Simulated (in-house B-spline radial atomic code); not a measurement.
# Am⁵⁺: binding energies from hole states

Wanted: ΔSCF binding energies of Am⁵⁺.

The numbers are computed with in-house B-spline radial atomic code version 1 (Dirac-Hartree-Fock, average of configuration, Fermi nucleus, basis-set limit), except any that are marked as measured or tabulated.

## (1) What is computed

| Quantity | Value |
| --- | --- |
| element | americium (Z = 95) |
| charge | +5 |
| electrons | 90 |
| configuration | [Rn] 5f4 |
| Hamiltonian | Dirac-Coulomb |
| nucleus | Fermi, rms radius 5.905 fm |

The outer shells:

[Rn] 5f4
```
[Rn] core
5f [↑ ][↑ ][↑ ][↑ ][  ][  ][  ]
```

The boxes draw the filling by Hund's rule, which heavy ions in jj coupling don't follow; these runs average over all states of the configuration.

The run's settings:

```ini
Z = 95
electrons = 90.0
configuration = [Rn] 5f4
hamiltonian = dirac
method = hf
spin_polarised = False
nucleus = fermi
rms_radius = 5.9048
mass_number = 243
atomic_mass = 243.061379889
speed_of_light = 137.035999084
```

From the earlier run of the reference: total energy -30477.341563 hartree. Levels, eight at most:

```tsv
orbital	occupation	energy (eV)	<r> (bohr)
5p3/2	4	-308.10	0.7266
5d3/2	4	-196.14	0.8039
5d5/2	6	-185.40	0.8301
6s1/2	2	-118.80	1.350
6p1/2	2	-93.220	1.461
6p3/2	4	-79.088	1.641
5f5/2	1.71429	-69.410	1.118
5f7/2	2.28571	-68.044	1.139
```

## (2) The 5f hole

The run's settings:

```ini
Z = 95
electrons = 89.0
configuration = 1s2 2s2 2p6 3s2 3p6 3d10 4s2 4p6 4d10 4f14 5s2 5p6 5d10 5f3 6s2 6p6
hamiltonian = dirac
method = hf
spin_polarised = False
nucleus = fermi
rms_radius = 5.9048
mass_number = 243
atomic_mass = 243.061379889
speed_of_light = 137.035999084
```

## (3) The 6s hole

The run's settings:

```ini
Z = 95
electrons = 89.0
configuration = 1s2 2s2 2p6 3s2 3p6 3d10 4s2 4p6 4d10 4f14 5s2 5p6 5d10 5f4 6s1 6p6
hamiltonian = dirac
method = hf
spin_polarised = False
nucleus = fermi
rms_radius = 5.9048
mass_number = 243
atomic_mass = 243.061379889
speed_of_light = 137.035999084
```

## (4) The 6p1/2 hole

In configurations, a minus sign after the shell means j = l − 1/2 and a plus sign j = l + 1/2; the count of electrons follows.

The run's settings:

```ini
Z = 95
electrons = 89.0
configuration = 1s2 2s2 2p6 3s2 3p6 3d10 4s2 4p6 4d10 4f14 5s2 5p6 5d10 5f4 6s2 6p-1 6p+4
hamiltonian = dirac
method = hf
spin_polarised = False
nucleus = fermi
rms_radius = 5.9048
mass_number = 243
atomic_mass = 243.061379889
speed_of_light = 137.035999084
```

## (5) The 6p3/2 hole

The run's settings:

```ini
Z = 95
electrons = 89.0
configuration = 1s2 2s2 2p6 3s2 3p6 3d10 4s2 4p6 4d10 4f14 5s2 5p6 5d10 5f4 6s2 6p-2 6p+3
hamiltonian = dirac
method = hf
spin_polarised = False
nucleus = fermi
rms_radius = 5.9048
mass_number = 243
atomic_mass = 243.061379889
speed_of_light = 137.035999084
```

Before running: What does each hole state cost in eV, and how does that compare with the orbital energies or single holes?

**Answer**, as computed:

| hole | ΔSCF (eV) | with Breit, QED, recoil (eV) | −ε of the parent (eV) | −ε less ΔSCF (eV) |
| --- | --- | --- | --- | --- |
| 5f | 66.670 | 66.841 | - | - |
| 6s | 117.85 | 117.54 | 118.80 | 0.95 |
| 6p1/2 | 92.370 | 92.147 | 93.220 | 0.85 |
| 6p3/2 | 78.504 | 78.437 | 79.088 | 0.58 |

**Reading.** Relaxation of the remaining electrons brings each binding energy under −ε, by 1.0 eV for 6s and 0.58 eV for 6p3/2. A dash stands where an open shell is averaged over j, so that no single parent level belongs to the hole. Values are for the free ion, measured from the vacuum level.

Run times: 5 timed runs behind this needed 1.1 to 1.2 s of wall time each (median 1.1 s), on one thread (processor not recorded).
